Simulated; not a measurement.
Program: an electronic-structure code.

input.yaml

```yaml
crystal:
  lattice:
    - [5.70502, 0.0, 0.0]
    - [-2.85251, 4.940692, 0.0]
    - [0.0, 0.0, 15.200255]
  atoms:
    - { symbol: W, position: [0.0, 0.0, 0.0657884] }
    - { symbol: C, position: [0.33595507, 0.17191875, 0.15460212] }
    - { symbol: W, position: [-0.00205596, 0.00201143, 0.24982245] }
    - { symbol: C, position: [0.31529076, 0.13069326, 0.34223843] }
    - { symbol: W, position: [0.0, 0.5, 0.0657884] }
    - { symbol: C, position: [0.33595269, 0.66403819, 0.15460295] }
    - { symbol: W, position: [-0.00205546, 0.4959476, 0.24982079] }
    - { symbol: C, position: [0.3152892, 0.68461699, 0.34223685] }
    - { symbol: W, position: [0.5, 0.0, 0.0657884] }
    - { symbol: C, position: [0.8333288, 0.16666411, 0.15097915] }
    - { symbol: W, position: [0.50401035, 0.00201212, 0.24982434] }
    - { symbol: C, position: [0.83329571, 0.16666011, 0.32544443] }
    - { symbol: W, position: [0.5, 0.5, 0.0657884] }
    - { symbol: C, position: [0.8280666, 0.66403304, 0.15460002] }
    - { symbol: W, position: [0.49995954, 0.49998386, 0.26591579] }
    - { symbol: C, position: [0.86919347, 0.68460414, 0.34223908] }
    - { symbol: C, position: [0.16655359, 0.83328889, 0.36295123] }
basis:
  ecutwfc: 500.0
kpoints:
  mp_grid: { grid: [3, 3, 1] }
hamiltonian:
  xc: r2scan
  pseudopotentials: { kind: paw, paw: { folder: soft_1 } }
scf:
  occupations: { method: fermi_dirac, width: 0.1 }
  lower_state_search: "off"
  max_iter: 70
neb:
  images: 5
  f_tol: 0.03
  initial_path: idpp
  max_iterations: 8
  constraints: [{ sites: [0, 4, 8, 12] }]
  final_atoms:
    - { symbol: W, position: [0.0, 0.0, 0.0657884] }
    - { symbol: C, position: [0.32806661, 0.16403307, 0.15460002] }
    - { symbol: W, position: [-4.045e-05, -1.611e-05, 0.26591579] }
    - { symbol: C, position: [0.36919348, 0.18460417, 0.34223908] }
    - { symbol: W, position: [0.0, 0.5, 0.0657884] }
    - { symbol: C, position: [0.33332881, 0.66666414, 0.15097915] }
    - { symbol: W, position: [0.00401036, 0.50201215, 0.24982434] }
    - { symbol: C, position: [0.33329572, 0.66666014, 0.32544443] }
    - { symbol: W, position: [0.5, 0.0, 0.0657884] }
    - { symbol: C, position: [0.8359527, 0.16403822, 0.15460295] }
    - { symbol: W, position: [0.49794455, -0.00405237, 0.24982079] }
    - { symbol: C, position: [0.81528921, 0.18461702, 0.34223685] }
    - { symbol: W, position: [0.5, 0.5, 0.0657884] }
    - { symbol: C, position: [0.83595508, 0.67191878, 0.15460212] }
    - { symbol: W, position: [0.49794405, 0.50201146, 0.24982245] }
    - { symbol: C, position: [0.81529077, 0.63069329, 0.34223843] }
    - { symbol: C, position: [0.6665536, 1.33328892, 0.36295123] }
  order_check: true
  spring: -5.0
```

Run as:

```bash
$ dft run input.yaml --threads 4 --pin off --max-ram 10240MiB --backend cpu --events-out ev --progress --plain --runs-dir out
```

What happens when this is run?

The input was rejected before any iteration.

```
Error: invalid value for `neb.spring`: must be finite and > 0; got -5 eV/Å²
```

Timing: the r2SCAN path search behind this (17 atoms in its input) lasted 0.02 s of wall time on 4 threads of Arm Neoverse V2. The host was shared, and the program was a development build.
